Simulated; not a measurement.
**Cf³⁺ in [Rn] 5f9: an all-electron calculation**

Wanted: eigenvalues, radial structure and energy terms of the californium ion Cf3+.

The numbers are computed with a radial shooting solver on a logarithmic mesh, Libxc functionals (Dirac Kohn-Sham, LDA (Slater exchange, Perdew-Wang correlation), spin-unpolarised, spherical densities, point nucleus; open shells fill j = l - 1/2 first), except any that are marked as measured or tabulated.

**1. The system**

| Item | Value |
| --- | --- |
| element | californium (Z = 98) |
| charge | +3 |
| electrons | 95 |
| configuration | [Rn] 5f9 |

In the logs a row gives level, spin channel, occupation and eigenvalue; Etot, Ekin, Encl (electron-nucleus), Eh (Hartree) and Exc are energies, all in hartree; err is the last residual, it the number of iterations.

**2. The run**

Input:

```text
Z 98
configuration [Rn] 5f9
relativity Dirac
functional lda,pw
spin unpolarised
j_filling energy
nucleus point
c 137.035999084
```

Standard output:

```text
1s1/2   1   2.0000       -4975.29484789
2s1/2   1   2.0000        -953.04409074
2p1/2   1   2.0000        -920.62010015
2p3/2   1   4.0000        -727.03177919
3s1/2   1   2.0000        -246.09249477
3p1/2   1   2.0000        -231.40432811
3p3/2   1   4.0000        -186.05827030
3d3/2   1   4.0000        -163.48001910
3d5/2   1   6.0000        -154.64211488
4s1/2   1   2.0000         -65.69030473
4p1/2   1   2.0000         -58.96782317
4p3/2   1   4.0000         -46.76194856
4d3/2   1   4.0000         -36.27823086
4d5/2   1   6.0000         -34.09106080
4f5/2   1   6.0000         -20.26525686
4f7/2   1   8.0000         -19.66568741
5s1/2   1   2.0000         -15.80609654
5p1/2   1   2.0000         -13.07166884
5p3/2   1   4.0000          -9.94769985
5d3/2   1   4.0000          -5.98249500
5d5/2   1   6.0000          -5.51844594
5f5/2   1   6.0000          -1.23317739
5f7/2   1   3.0000          -1.16943260
6s1/2   1   2.0000          -3.10635435
6p1/2   1   2.0000          -2.28742249
6p3/2   1   4.0000          -1.77528617
Etot -33091.41868605282
Ekin 42256.95881536589
Encl -86953.47428372585
Eh 12127.633289884849
Exc -522.5365075777073
err 1.5611401808904436e-08
it 15
```

**3. Shells**

Sizes of the orbitals, from the radial functions (bohr):

```csv
level,occupation,energy (eV),<r>,outermost maximum (interpolated),90 % within,nodes
1s1/2,2,-135385,0.01237,0.00719,0.0231,0
2s1/2,2,-25934,0.05109,0.0439,0.0813,1
2p1/2,2,-25051,0.04100,0.0307,0.0700,0
2p3/2,4,-19783.5,0.05210,0.0405,0.0848,0
3s1/2,2,-6696.5,0.1335,0.124,0.198,2
3p1/2,2,-6296.8,0.1250,0.115,0.190,1
3p3/2,4,-5062.9,0.1448,0.134,0.217,1
3d3/2,4,-4448.5,0.1244,0.102,0.194,0
3d5/2,6,-4208.0,0.1301,0.107,0.201,0
4s1/2,2,-1787.5,0.2885,0.276,0.413,3
4p1/2,2,-1604.6,0.2859,0.272,0.415,2
4p3/2,4,-1272.5,0.3243,0.308,0.468,2
4d3/2,4,-987.18,0.3184,0.295,0.471,1
4d5/2,6,-927.67,0.3295,0.305,0.486,1
4f5/2,6,-551.45,0.3132,0.255,0.482,0
4f7/2,8,-535.13,0.3186,0.260,0.490,0
5s1/2,2,-430.11,0.5890,0.564,0.831,4
5p1/2,2,-355.70,0.6082,0.577,0.865,3
5p3/2,4,-270.69,0.6892,0.650,0.980,3
5d3/2,4,-162.79,0.7569,0.691,1.10,2
5d5/2,6,-150.16,0.7848,0.715,1.14,2
6s1/2,2,-84.528,1.289,1.18,1.83,5
6p1/2,2,-62.244,1.428,1.28,2.05,4
6p3/2,4,-48.308,1.668,1.49,2.40,4
5f5/2,6,-33.556,1.115,0.859,1.77,1
5f7/2,3,-31.822,1.147,0.877,1.83,1
```

Radial density 4πr²ρ:

```csv
r (bohr),4πr²ρ (e/bohr)
0.000592,17.34
0.000920,30.06
0.00143,50.24
0.00222,79.45
0.00344,115.4
0.00535,147.4
0.00830,157.8
0.0129,142.9
0.0200,142.3
0.0311,182.8
0.0482,180.6
0.0749,160.2
0.116,187.2
0.181,122.8
0.280,138.7
0.435,61.42
0.676,45.22
1.05,22.53
1.63,9.062
2.53,1.318
3.93,0.03231
```

Radial Coulomb (F) and exchange (G) integrals, eV:

```csv
integral,shells,value
F0,"5f7/2, 5f7/2",21.628
F2,"5f7/2, 5f7/2",10.678
F4,"5f7/2, 5f7/2",6.950
F6,"5f7/2, 5f7/2",5.095
F0,"5f7/2, 5f5/2",21.927
F2,"5f7/2, 5f5/2",10.833
F4,"5f7/2, 5f5/2",7.056
F6,"5f7/2, 5f5/2",5.174
G0,"5f7/2, 5f5/2",21.864
G2,"5f7/2, 5f5/2",10.816
```

X-ray form factor f at sin θ/λ (1/Å): 0.05: 94.11, 0.15: 87.83, 0.25: 78.65, 0.4: 65.80, 0.6: 53.53, 1: 38.36, 1.5: 27.08.

**4. Summary of results**

| quantity | value |
| --- | --- |
| total energy | -33091.4187 hartree |
| exchange-correlation share of it | 1.58 % |
| −T/E | 1.2770 |
| highest occupied level | 5f7/2, -31.822 eV |
| most extended occupied level | 6p3/2, <r> = 1.67 bohr |
| radius at density 0.001 e/bohr³ | 3.39 bohr |
| maxima of the radial density | 4 |
| ionisation energy, NIST | 37.7 (semi-emp.) eV |

The radial density shows 4 maxima for 6 occupied principal shells; where shells overlap, one shows as a shoulder or not at all. Relativity lifts −T/E to 1.277. The top level binds by 31.822 eV, 84 % of the NIST ionisation energy of 37.7 eV; the potential of a semilocal functional falls off too fast, so its top eigenvalue is too shallow. Spin polarisation and multiplet splitting are left out.

The run behind this took 0.29 s (wall time) on one thread (processor not recorded).
